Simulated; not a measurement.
**CH₃FOSSi: trial inputs and their diagnosis**

3 inputs were typed for CH₃FOSSi. Each is run as it stands; the log then has to tell whether the result can be used.

The runs use an electronic-structure code, Gaussian basis; the settings change from run to run.

## 1. The relaxed structure

An earlier PBE0-D4 in a triple-zeta def2 set relaxation fixed the geometry.

8 atoms, charge 0, spin multiplicity 1.

Atoms are counted from 1 here; the program's logs count them from 0.

Bond lengths: O1–C2 1.373 Å, O1–H6 0.963 Å, C2–S3 1.937 Å, C2–Si4 1.834 Å, C2–H7 1.089 Å, S3–Si4 2.058 Å, Si4–F5 1.589 Å, Si4–H8 1.471 Å. Angles: C2–O1–H6 109.6°, O1–C2–S3 116.7°, O1–C2–Si4 120.2°, O1–C2–H7 115.2°, S3–C2–Si4 66.1°, S3–C2–H7 107.6°, Si4–C2–H7 120.0°, C2–S3–Si4 54.5°, C2–Si4–S3 59.4°, C2–Si4–F5 119.8°, C2–Si4–H8 121.8°, S3–Si4–F5 119.9°, S3–Si4–H8 121.7°, F5–Si4–H8 107.8°.

## 2. Try 1

Input file in.yaml:

```yaml
crystal:
  periodic: [false, false, false]
  atoms:
    - {symbol: O, position_ang: [1.362918, -0.273173, -1.002254]}
    - {symbol: C, position_ang: [0.353080, 0.410723, -0.372659]}
    - {symbol: S, position_ang: [0.480317, 0.570262, 1.554006]}
    - {symbol: Si, position_ang: [-0.951464, -0.502752, 0.536630]}
    - {symbol: F, position_ang: [-2.452995, 0.017018, 0.496604]}
    - {symbol: H, position_ang: [2.140622, 0.290532, -1.070298]}
    - {symbol: H, position_ang: [0.145622, 1.402711, -0.771948]}
    - {symbol: H, position_ang: [-0.985899, -1.972423, 0.574021]}
basis:
  gaussian: {orbitals: x2c-TZVPPall}
total_charge: -2
hamiltonian: {xc: {name: HF}}
correlation: {method: rpa}
```

Started as:

```
$ dft run in.yaml --threads 2 --pin off --events-out ev --progress --plain --max-ram 4352MiB
```

The log of the run:

```text
Functional definition: HF
  name "HF"
  cite "Fock, Z. Phys. 61, 126 (1930) doi:10.1007/BF01340294"
  parent pbe
  exchange = exact_x
  correlation = 0
1344 factors; integrals over basis functions are off by at most 1.3e-3 eV
mean field evaluation 1: about -24537.7445 eV, gradient 4.3e1 eV
mean field evaluation 2: about -24538.3916 eV, gradient 4.3e1 eV
mean field evaluation 4: about -24544.1829 eV, gradient 5.0e0 eV
mean field evaluation 8: about -24544.3805 eV, gradient 1.1e0 eV
mean field evaluation 16: about -24544.4361 eV, gradient 9.2e-2 eV
mean field evaluation 32: about -24544.4321 eV, gradient 2.4e-1 eV
mean field evaluation 64: about -24537.2661 eV, gradient 4.3e1 eV
mean field evaluation 96: about -24544.4353 eV, gradient 9.2e-2 eV
a density is far from that of the atoms, so the factors are made again for it
1432 factors; integrals over basis functions are off by at most 1.6e-3 eV
mean field evaluation 128: about -24543.6502 eV, gradient 2.6e0 eV
mean field evaluation 160: about -24544.4359 eV, gradient 8.6e-5 eV
mean field evaluation 192: about -24543.7709 eV, gradient 1.7e0 eV
mean field evaluation 224: about -24543.4601 eV, gradient 5.0e0 eV
mean field evaluation 256: about -24544.4359 eV, gradient 2.6e-4 eV
mean field -24544.43589564 eV, -901.9913823485 hartree, gradient 2.6e-6 eV, S^2 0.000000; 10 other end points of the search recorded, 0 dependent functions left out; unrestricted orbitals would lower it
unrestricted determinant -24545.83517664 eV, -902.0428049767 hartree, S^2 1.0059
13 core orbitals not correlated: weight in the atoms' cores, before any rotation towards them, 1.000 or more for the frozen orbitals, at most 0.000 for the correlated occupied ones
reference -24544.43589564 eV, -901.9913823485 hartree; 16, 16 occupied and 190, 190 virtual orbitals, 1432 factors
Total energy: -24575.80113807 eV, -903.1440337478 hartree
Relativity: scalar
```

Run time: 34 s. Hardware: 2 threads of AMD EPYC 9B14, shared host; peak memory 0.61 GiB.

Diagnosis: The run converged, but a converged run isn't a right one. The charge is far from anything that the molecule holds. It asks for charge -2; the species has 0. Its energy belongs to another ion. To mend it, type the charge that the molecule really has.

## 3. Try 2

Input file in.yaml:

```yaml
crystal:
  periodic: [false, false, false]
  atoms:
    - {symbol: O, position_ang: [1.362918, -0.273173, -1.002254]}
    - {symbol: C, position_ang: [0.353080, 0.410723, -0.372659]}
    - {symbol: S, position_ang: [0.480317, 0.570262, 1.554006]}
    - {symbol: Si, position_ang: [-0.951464, -0.502752, 0.536630]}
    - {symbol: F, position_ang: [-2.452995, 0.017018, 0.496604]}
    - {symbol: H, position_ang: [2.140622, 0.290532, -1.070298]}
    - {symbol: H, position_ang: [0.145622, 1.402711, -0.771948]}
    - {symbol: H, position_ang: [-0.985899, -1.972423, 0.574021]}
basis:
  gaussian: {orbitals: def2-mTZVP}
total_charge: 1
magnetization: {spin_polarized: true, initial_magnetization: 2}
hamiltonian: {xc: {name: PBE}}
```

Same command.

The log of the run:

```text
Error: a molecule whose nuclei and cores have a total charge of 56 cannot have a net charge of 1 together with 2 unpaired electrons
```

Wall time 0.05 s (2 threads of AMD EPYC 9B14, shared host).

**Diagnosis.** The program refused the input. The number of unpaired electrons doesn't fit the electron count. Fix: make charge and initial_magnetization agree: an even electron count takes an even number of unpaired electrons.

## 4. Try 3

Input file in.yaml:

```yaml
crystal:
  periodic: [false, false, false]
  atoms:
    - {symbol: O, position_ang: [1.385786, -0.252751, -1.028287]}
    - {symbol: C, position_ang: [0.505444, 0.599550, 1.603169]}
    - {symbol: S, position_ang: [0.505444, 0.599550, 1.553169]}
    - {symbol: Si, position_ang: [-0.920579, -0.453447, 0.551410]}
    - {symbol: F, position_ang: [-2.461485, 0.030135, 0.506736]}
    - {symbol: H, position_ang: [2.153583, 0.303931, -1.092135]}
    - {symbol: H, position_ang: [0.139479, 1.449626, -0.802831]}
    - {symbol: H, position_ang: [-0.963954, -2.015004, 0.623388]}
basis:
  gaussian: {orbitals: x2c-TZVPPall}
magnetization: {spin_polarized: true, initial_magnetization: 2}
hamiltonian: {xc: {name: LC-wPBE}}
output: {forces: true}
```

The command is unchanged.

The log of the run (excerpt; [...] marks lines left out):

```text
Functional definition: LC-wPBE
  name "LC-wPBE"
  cite "Vydrov & Scuseria, J. Chem. Phys. 125, 234109 (2006) doi:10.1063/1.2409292"
  cite "Heyd & Scuseria, J. Chem. Phys. 120, 7274 (2004) doi:10.1063/1.1668634"
  cite "Ernzerhof & Perdew, J. Chem. Phys. 109, 3313 (1998) doi:10.1063/1.476928"
  cite "Perdew, Burke & Ernzerhof, Phys. Rev. Lett. 77, 3865 (1996) doi:10.1103/PhysRevLett.77.3865"
  parent pbe
[...]
1258 factors; their error is unknown
351 factors; integrals over basis functions are off by at most 2.8e-5 eV
[...]
a density is far from that of the atoms, so the factors are made again for it
1373 factors; integrals over basis functions are off by at most 9.4e-4 eV
357 factors; integrals over basis functions are off by at most 2.8e-5 eV
[...]
mean field -4919.83455485 eV, -180.8005851070 hartree, gradient 2.2e-5 eV, S^2 2.855199; 0 other end points of the search recorded, 0 dependent functions left out
[...]
reference -4919.83455485 eV, -180.8005851072 hartree; 29, 27 occupied and 190, 192 virtual orbitals, 1373 factors
Total energy: -4919.83455485 eV, -180.8005851072 hartree
Relativity: scalar
Atom 0 at     1.385786    -0.252751    -1.028287 Å, force    -1.259900     0.103210     1.543076 eV/Å
Atom 1 at     0.505444     0.599550     1.603169 Å, force    14.329381    15.327193 508957.966789 eV/Å
Atom 2 at     0.505444     0.599550     1.553169 Å, force    -8.849606   -11.840836 -508956.564534 eV/Å
Atom 3 at    -0.920579    -0.453447     0.551410 Å, force    -4.500741    -3.576002    -2.473136 eV/Å
Atom 4 at    -2.461485     0.030135     0.506736 Å, force    -0.180715    -0.422985    -0.572692 eV/Å
Atom 5 at     2.153583     0.303931    -1.092135 Å, force     0.392421     0.427060    -0.070922 eV/Å
Atom 6 at     0.139479     1.449626    -0.802831 Å, force     0.183641    -0.833453     0.984899 eV/Å
Atom 7 at    -0.963954    -2.015004     0.623388 Å, force    -0.114481     0.815813    -0.813481 eV/Å
Dipole moment:     0.499854     0.564097     1.058115 e Å
```

It took 62 s on 2 threads of AMD EPYC 9B14, shared host; peak memory 0.85 GiB.

Diagnosis: The run converged, but a converged run isn't a right one. One atom was put on top of another. The shortest distance is 0.05 Å (C2–S3), against 0.96 Å in the relaxed molecule. It also asks for charge 0 and multiplicity 3, another species or state than the molecule above. Its coordinates are also moved off the relaxed structure. Its energy is no property of the relaxed molecule. Cure: restore the atom's position, and set charge and spin to those of the species named.

## 5. Summary

| try | level | ended | cause | time |
| --- | --- | --- | --- | --- |
| 1 | RPA/x2c-TZVPPall | converged | the charge is far from anything that the molecule holds | 34 s |
| 2 | PBE/def2-mTZVP | refused | the number of unpaired electrons doesn't fit the electron count | 0.05 s |
| 3 | LC-wPBE/x2c-TZVPPall | converged | one atom was put on top of another | 62 s |

In words: 2 converged, 1 refused. A refusal costs next to no computing time. The dangerous case is the input that converges on a wrong geometry, charge, spin, basis or grid: often only a look at the input shows it.
